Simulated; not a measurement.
# BeMg− (doublet): wave-function methods side by side at distance Be1–Mg2 = 4.443 Å, aug-cc-pVDZ, part 2 of 3

Gaussian basis; aug-cc-pVDZ, core rule «outside noble gas», up to 6 orbitals frozen.

### 8 CCSDT(Q) on UHF

in.yaml

```yaml
crystal:
  periodic: [false, false, false]
  atoms:
    - {symbol: Be, position_ang: [0.000000, 0.000000, 0.000000]}
    - {symbol: Mg, position_ang: [0.000000, 0.000000, 4.443000]}
basis:
  gaussian: {orbitals: aug-cc-pVDZ}
total_charge: -1
magnetization: {spin_polarized: true, initial_magnetization: 1}
correlation: {method: ccsdt_q, electrons: outside_noble_gas}
```

Command:

```sh
$ dft run in.yaml --threads 1 --pin off --events-out ev --progress --plain --max-ram 2393MiB
```

Log:

```text
Functional definition: HF
  name "HF"
  cite "Fock, Z. Phys. 61, 126 (1930) doi:10.1007/BF01340294"
  parent pbe
  exchange = exact_x
  correlation = 0
841 factors; integrals over basis functions are off by at most 1.7e-7 eV
mean field evaluation 1: about -5827.1833 eV, gradient 2.6e0 eV
mean field evaluation 2: about -5827.3474 eV, gradient 2.5e0 eV
mean field evaluation 4: about -5827.5786 eV, gradient 3.0e-1 eV
mean field evaluation 8: about -5827.5908 eV, gradient 1.2e-1 eV
mean field evaluation 16: about -5827.6741 eV, gradient 2.3e-1 eV
mean field evaluation 32: about -5827.7840 eV, gradient 8.3e-6 eV
mean field evaluation 64: about -5827.7235 eV, gradient 1.1e0 eV
mean field evaluation 96: about -5827.4171 eV, gradient 8.3e-1 eV
mean field evaluation 128: about -5827.7424 eV, gradient 3.8e-1 eV
mean field evaluation 160: about -5826.7517 eV, gradient 4.5e0 eV
mean field evaluation 192: about -5827.7649 eV, gradient 4.8e-1 eV
mean field evaluation 224: about -5827.8135 eV, gradient 1.5e-1 eV
mean field evaluation 256: about -5827.7838 eV, gradient 1.5e-2 eV
mean field evaluation 288: about -5827.8147 eV, gradient 9.8e-3 eV
mean field evaluation 320: about -5827.6735 eV, gradient 1.1e0 eV
mean field evaluation 352: about -5827.8070 eV, gradient 2.3e-6 eV
mean field evaluation 384: about -5827.8069 eV, gradient 3.2e-2 eV
mean field evaluation 416: about -5827.7840 eV, gradient 2.6e-6 eV
mean field evaluation 448: about -5827.7840 eV, gradient 1.6e-4 eV
mean field evaluation 480: about -5827.7840 eV, gradient 7.0e-6 eV
mean field evaluation 512: about -5827.8139 eV, gradient 5.2e-2 eV
mean field evaluation 544: about -5827.8146 eV, gradient 2.1e-2 eV
mean field evaluation 576: about -5827.7661 eV, gradient 4.9e-1 eV
mean field evaluation 608: about -5827.7953 eV, gradient 4.2e-1 eV
mean field evaluation 640: about -5827.6729 eV, gradient 1.7e0 eV
mean field evaluation 672: about -5827.7924 eV, gradient 1.8e-1 eV
mean field evaluation 704: about -5827.8146 eV, gradient 4.1e-2 eV
mean field evaluation 736: about -5827.8147 eV, gradient 7.2e-4 eV
mean field evaluation 768: about -5827.0838 eV, gradient 1.1e0 eV
mean field evaluation 800: about -5827.8139 eV, gradient 1.4e-2 eV
mean field evaluation 832: about -5827.7845 eV, gradient 5.7e-2 eV
mean field evaluation 864: about -5827.7870 eV, gradient 1.5e-2 eV
mean field evaluation 896: about -5827.6167 eV, gradient 2.8e-1 eV
mean field evaluation 928: about -5827.7257 eV, gradient 9.5e-2 eV
mean field evaluation 960: about -5827.3570 eV, gradient 1.1e-1 eV
mean field evaluation 992: about -5827.3574 eV, gradient 2.0e-2 eV
mean field evaluation 1024: about -5827.3629 eV, gradient 3.5e-2 eV
mean field evaluation 1056: about -5827.0433 eV, gradient 2.1e-1 eV
mean field evaluation 1088: about -5825.9747 eV, gradient 6.1e-1 eV
mean field evaluation 1120: about -5825.8535 eV, gradient 2.1e-1 eV
mean field evaluation 1152: about -5825.6274 eV, gradient 2.3e0 eV
mean field evaluation 1184: about -5825.6095 eV, gradient 1.1e0 eV
mean field evaluation 1216: about -5825.7473 eV, gradient 1.1e0 eV
mean field evaluation 1248: about -5825.5944 eV, gradient 7.0e-2 eV
mean field evaluation 1280: about -5824.9971 eV, gradient 3.8e-2 eV
mean field evaluation 1312: about -5826.1446 eV, gradient 3.4e0 eV
mean field evaluation 1344: about -5824.6849 eV, gradient 4.7e-3 eV
mean field evaluation 1376: about -5822.0926 eV, gradient 5.1e0 eV
mean field evaluation 1408: about -5827.8057 eV, gradient 7.1e-2 eV
mean field evaluation 1440: about -5827.7764 eV, gradient 2.1e-1 eV
mean field evaluation 1472: about -5827.7834 eV, gradient 2.6e-2 eV
mean field evaluation 1504: about -5827.0336 eV, gradient 1.1e-1 eV
mean field evaluation 1536: about -5826.9950 eV, gradient 7.2e-1 eV
mean field evaluation 1568: about -5823.1696 eV, gradient 1.4e0 eV
mean field evaluation 1600: about -5824.9034 eV, gradient 1.4e-1 eV
mean field evaluation 1632: about -5825.1681 eV, gradient 2.3e0 eV
mean field evaluation 1664: about -5827.7913 eV, gradient 2.6e-1 eV
mean field evaluation 1696: about -5827.5732 eV, gradient 3.9e-1 eV
mean field evaluation 1728: about -5827.3841 eV, gradient 3.8e-1 eV
mean field evaluation 1760: about -5826.9592 eV, gradient 6.4e-1 eV
mean field evaluation 1792: about -5825.9675 eV, gradient 8.9e-3 eV
mean field evaluation 1824: about -5825.6823 eV, gradient 1.6e-1 eV
mean field evaluation 1856: about -5825.7523 eV, gradient 1.8e-1 eV
mean field evaluation 1888: about -5825.8102 eV, gradient 1.7e-1 eV
mean field evaluation 1920: about -5826.1175 eV, gradient 8.0e-4 eV
mean field evaluation 1952: about -5825.6665 eV, gradient 1.4e-1 eV
mean field evaluation 1984: about -5824.8905 eV, gradient 2.6e-1 eV
mean field evaluation 2016: about -5824.9010 eV, gradient 5.9e-4 eV
mean field evaluation 2048: about -5824.5231 eV, gradient 1.3e-1 eV
mean field evaluation 2080: about -5823.1715 eV, gradient 4.3e0 eV
mean field evaluation 2112: about -5827.8057 eV, gradient 1.6e-3 eV
mean field evaluation 2144: about -5827.7840 eV, gradient 2.6e-3 eV
mean field evaluation 2176: about -5827.1437 eV, gradient 6.1e-1 eV
mean field evaluation 2208: about -5827.0581 eV, gradient 4.9e-1 eV
mean field evaluation 2240: about -5825.0925 eV, gradient 2.9e0 eV
mean field evaluation 2272: about -5825.7359 eV, gradient 9.5e-1 eV
mean field evaluation 2304: about -5825.7753 eV, gradient 7.7e-2 eV
mean field evaluation 2336: about -5825.1557 eV, gradient 1.7e0 eV
mean field evaluation 2368: about -5824.6461 eV, gradient 1.4e0 eV
mean field evaluation 2400: about -5824.6798 eV, gradient 2.3e0 eV
mean field evaluation 2432: about -5824.3928 eV, gradient 1.4e0 eV
mean field evaluation 2464: about -5824.5733 eV, gradient 1.7e-1 eV
mean field evaluation 2496: about -5824.5389 eV, gradient 2.7e-1 eV
mean field evaluation 2528: about -5824.5559 eV, gradient 5.6e-4 eV
mean field evaluation 2560: about -5823.8182 eV, gradient 4.8e0 eV
mean field evaluation 2592: about -5827.8070 eV, gradient 8.2e-4 eV
mean field evaluation 2624: about -5827.7840 eV, gradient 1.1e-3 eV
mean field evaluation 2656: about -5827.3604 eV, gradient 9.7e-2 eV
mean field evaluation 2688: about -5827.3622 eV, gradient 7.2e-2 eV
mean field evaluation 2720: about -5827.0743 eV, gradient 9.6e-2 eV
mean field evaluation 2752: about -5825.5068 eV, gradient 2.0e0 eV
mean field evaluation 2784: about -5825.2283 eV, gradient 2.2e0 eV
mean field evaluation 2816: about -5825.9525 eV, gradient 4.1e-2 eV
mean field evaluation 2848: about -5824.8970 eV, gradient 2.6e-1 eV
mean field evaluation 2880: about -5824.9010 eV, gradient 3.8e-3 eV
mean field evaluation 2912: about -5824.8636 eV, gradient 4.3e-1 eV
mean field evaluation 2944: about -5824.9068 eV, gradient 1.1e-1 eV
mean field evaluation 2976: about -5824.9283 eV, gradient 1.6e-1 eV
mean field evaluation 3008: about -5827.2888 eV, gradient 1.5e0 eV
mean field evaluation 3040: about -5827.0462 eV, gradient 2.0e-1 eV
mean field evaluation 3072: about -5824.8282 eV, gradient 2.2e-1 eV
mean field -5827.81473813 eV, -214.1682413915 hartree, gradient 2.8e-6 eV, S^2 0.873330; 48 other end points of the search recorded, 0 dependent functions left out
determinant -5827.81473813 eV, -214.1682413915 hartree, with singles and doubles -5830.16644425 eV, -214.2546649975 hartree
determinant -5827.81467505 eV, -214.1682390733 hartree, with singles and doubles -5830.16633138 eV, -214.2546608495 hartree
determinant -5827.80699528 eV, -214.1679568472 hartree, with singles and doubles -5830.16907136 eV, -214.2547615419 hartree
determinant -5827.78396007 eV, -214.1671103188 hartree, with singles and doubles -5830.13241682 eV, -214.2534145126 hartree
determinant -5827.58345472 eV, -214.1597418829 hartree, with singles and doubles -5829.80475350 eV, -214.2413731076 hartree
determinant -5827.58173705 eV, -214.1596787597 hartree, with singles and doubles -5829.78493121 eV, -214.2406446517 hartree
determinant -5827.36423875 eV, -214.1516858448 hartree, with singles and doubles -5829.62400834 eV, -214.2347308456 hartree
determinant -5827.35549804 eV, -214.1513646295 hartree, with singles and doubles -5829.62161860 eV, -214.2346430242 hartree
determinant -5827.07945380 eV, -214.1412201909 hartree, with singles and doubles -5829.31687316 eV, -214.2234438357 hartree
determinant -5826.11750069 eV, -214.1058690662 hartree, with singles and doubles -5827.43674397 eV, -214.1543503624 hartree
determinant -5826.05580274 eV, -214.1036017081 hartree, with singles and doubles -5827.70042247 eV, -214.1640403684 hartree
determinant -5826.03270579 eV, -214.1027529109 hartree, with singles and doubles -5827.68890065 eV, -214.1636169496 hartree
determinant -5826.03111859 eV, -214.1026945823 hartree, with singles and doubles -5827.70019893 eV, -214.1640321535 hartree
determinant -5825.96756783 eV, -214.1003591351 hartree, with singles and doubles -5827.70521380 eV, -214.1642164466 hartree
determinant -5825.95278491 eV, -214.0998158726 hartree, with singles and doubles -5827.53611601 eV, -214.1580022177 hartree
determinant -5825.94042143 eV, -214.0993615234 hartree, with singles and doubles -5827.53469186 eV, -214.1579498810 hartree
determinant -5825.81207092 eV, -214.0946447291 hartree, with singles and doubles -5827.20380976 eV, -214.1457901881 hartree
determinant -5825.78675181 eV, -214.0937142690 hartree, with singles and doubles -5827.50089125 eV, -214.1567077313 hartree
determinant -5825.78665413 eV, -214.0937106793 hartree, with singles and doubles -5827.75596538 eV, -214.1660815328 hartree
determinant -5825.66577397 eV, -214.0892684152 hartree, with singles and doubles -5826.89725927 eV, -214.1345246654 hartree
determinant -5825.59864263 eV, -214.0868013842 hartree, with singles and doubles -5827.19632111 eV, -214.1455149851 hartree
determinant -5825.59624505 eV, -214.0867132745 hartree, with singles and doubles -5827.22947980 eV, -214.1467335447 hartree
determinant -5825.53992293 eV, -214.0846434748 hartree, with singles and doubles -5827.03395676 eV, -214.1395482055 hartree
determinant -5824.99826544 eV, -214.0647379293 hartree, with singles and doubles -5827.82892710 eV, -214.1687628264 hartree
determinant -5824.90097506 eV, -214.0611625739 hartree, with singles and doubles -5827.35431178 eV, -214.1513210352 hartree
determinant -5824.68490072 eV, -214.0532219883 hartree, with singles and doubles -5826.75858816 eV, -214.1294285959 hartree
determinant -5824.65709870 eV, -214.0522002830 hartree, with singles and doubles -5826.80608695 eV, -214.1311741445 hartree
determinant -5824.65646854 eV, -214.0521771250 hartree, with no singles and doubles
determinant -5824.55585509 eV, -214.0484796490 hartree, with no singles and doubles
determinant -5827.81473813 eV, -214.1682413915 hartree, with singles and doubles -5830.13326471 eV, -214.2534456719 hartree
determinant -5827.81467505 eV, -214.1682390733 hartree, with singles and doubles -5830.13305042 eV, -214.2534377968 hartree
determinant -5827.80699528 eV, -214.1679568472 hartree, with singles and doubles -5830.13399928 eV, -214.2534726669 hartree
determinant -5827.81473813 eV, -214.1682413915 hartree, with singles and doubles -5830.13074541 eV, -214.2533530894 hartree
determinant -5827.81467505 eV, -214.1682390733 hartree, with singles and doubles -5830.13067782 eV, -214.2533506054 hartree
determinant -5827.80699528 eV, -214.1679568472 hartree, with singles and doubles -5830.13016866 eV, -214.2533318940 hartree
determinant -5827.78396007 eV, -214.1671103188 hartree, with singles and doubles -5830.13051141 eV, -214.2533444900 hartree
determinant -5827.58345472 eV, -214.1597418829 hartree, with singles and doubles -5829.79587965 eV, -214.2410469996 hartree
determinant -5827.58173705 eV, -214.1596787597 hartree, with singles and doubles -5829.79646669 eV, -214.2410685729 hartree
determinant -5827.36423875 eV, -214.1516858448 hartree, with singles and doubles -5829.64465152 eV, -214.2354894682 hartree
determinant -5827.35549804 eV, -214.1513646295 hartree, with singles and doubles -5829.64373679 eV, -214.2354558524 hartree
6 core orbitals not correlated: weight in the atoms' cores, before any rotation towards them, 1.000 or more for the frozen orbitals, at most 0.000 for the correlated occupied ones
reference -5827.78396007 eV, -214.1671103188 hartree; 3, 2 occupied and 41, 42 virtual orbitals, 841 factors
second order -1.51084859 eV of doubles, -0.00000000 eV of singles
cycle   1  -1.96947563 eV  change   -4.6e-1 eV  update   1.1e-1
cycle   2  -2.37798777 eV  change   -4.1e-1 eV  update   6.1e-2
cycle   3  -2.42385435 eV  change   -4.6e-2 eV  update   2.0e-2
cycle   4  -2.44234372 eV  change   -1.8e-2 eV  update   1.1e-2
cycle   5  -2.44802032 eV  change   -5.7e-3 eV  update   6.1e-3
cycle   6  -2.44437483 eV  change    3.6e-3 eV  update   3.3e-3
cycle   7  -2.44369005 eV  change    6.8e-4 eV  update   2.1e-3
cycle   8  -2.44534449 eV  change   -1.7e-3 eV  update   1.4e-3
cycle   9  -2.44577041 eV  change   -4.3e-4 eV  update   9.6e-4
cycle  10  -2.44488252 eV  change    8.9e-4 eV  update   5.7e-4
cycle  11  -2.44486026 eV  change    2.2e-5 eV  update   3.5e-4
cycle  12  -2.44476142 eV  change    9.9e-5 eV  update   2.3e-4
cycle  13  -2.44492828 eV  change   -1.7e-4 eV  update   1.5e-4
cycle  14  -2.44497245 eV  change   -4.4e-5 eV  update   1.0e-4
cycle  15  -2.44493862 eV  change    3.4e-5 eV  update   6.4e-5
cycle  16  -2.44489981 eV  change    3.9e-5 eV  update   3.4e-5
cycle  17  -2.44487118 eV  change    2.9e-5 eV  update   2.1e-5
cycle  18  -2.44486300 eV  change    8.2e-6 eV  update   1.3e-5
cycle  19  -2.44486842 eV  change   -5.4e-6 eV  update   7.0e-6
cycle  20  -2.44487729 eV  change   -8.9e-6 eV  update   4.5e-6
cycle  21  -2.44487951 eV  change   -2.2e-6 eV  update   2.6e-6
cycle  22  -2.44488047 eV  change   -9.6e-7 eV  update   1.8e-6
cycle  23  -2.44488006 eV  change    4.1e-7 eV  update   1.4e-6
cycle  24  -2.44487919 eV  change    8.8e-7 eV  update   9.3e-7
cycle  25  -2.44487887 eV  change    3.2e-7 eV  update   6.3e-7
cycle  26  -2.44487879 eV  change    8.3e-8 eV  update   4.7e-7
perturbative correction -0.00314927 eV, -0.0001157336 hartree
Total energy: -5830.23198813 eV, -214.2570736907 hartree
```

Wall time 73 s (1 thread of Arm Neoverse V1, shared host).

From the report: ⟨S²⟩ of the determinant 0.824 (pure doublet: 0.75); correlation -2.4480 eV; T1 0.048; largest double amplitude 0.11.

(Continued in part 3 of 3.)
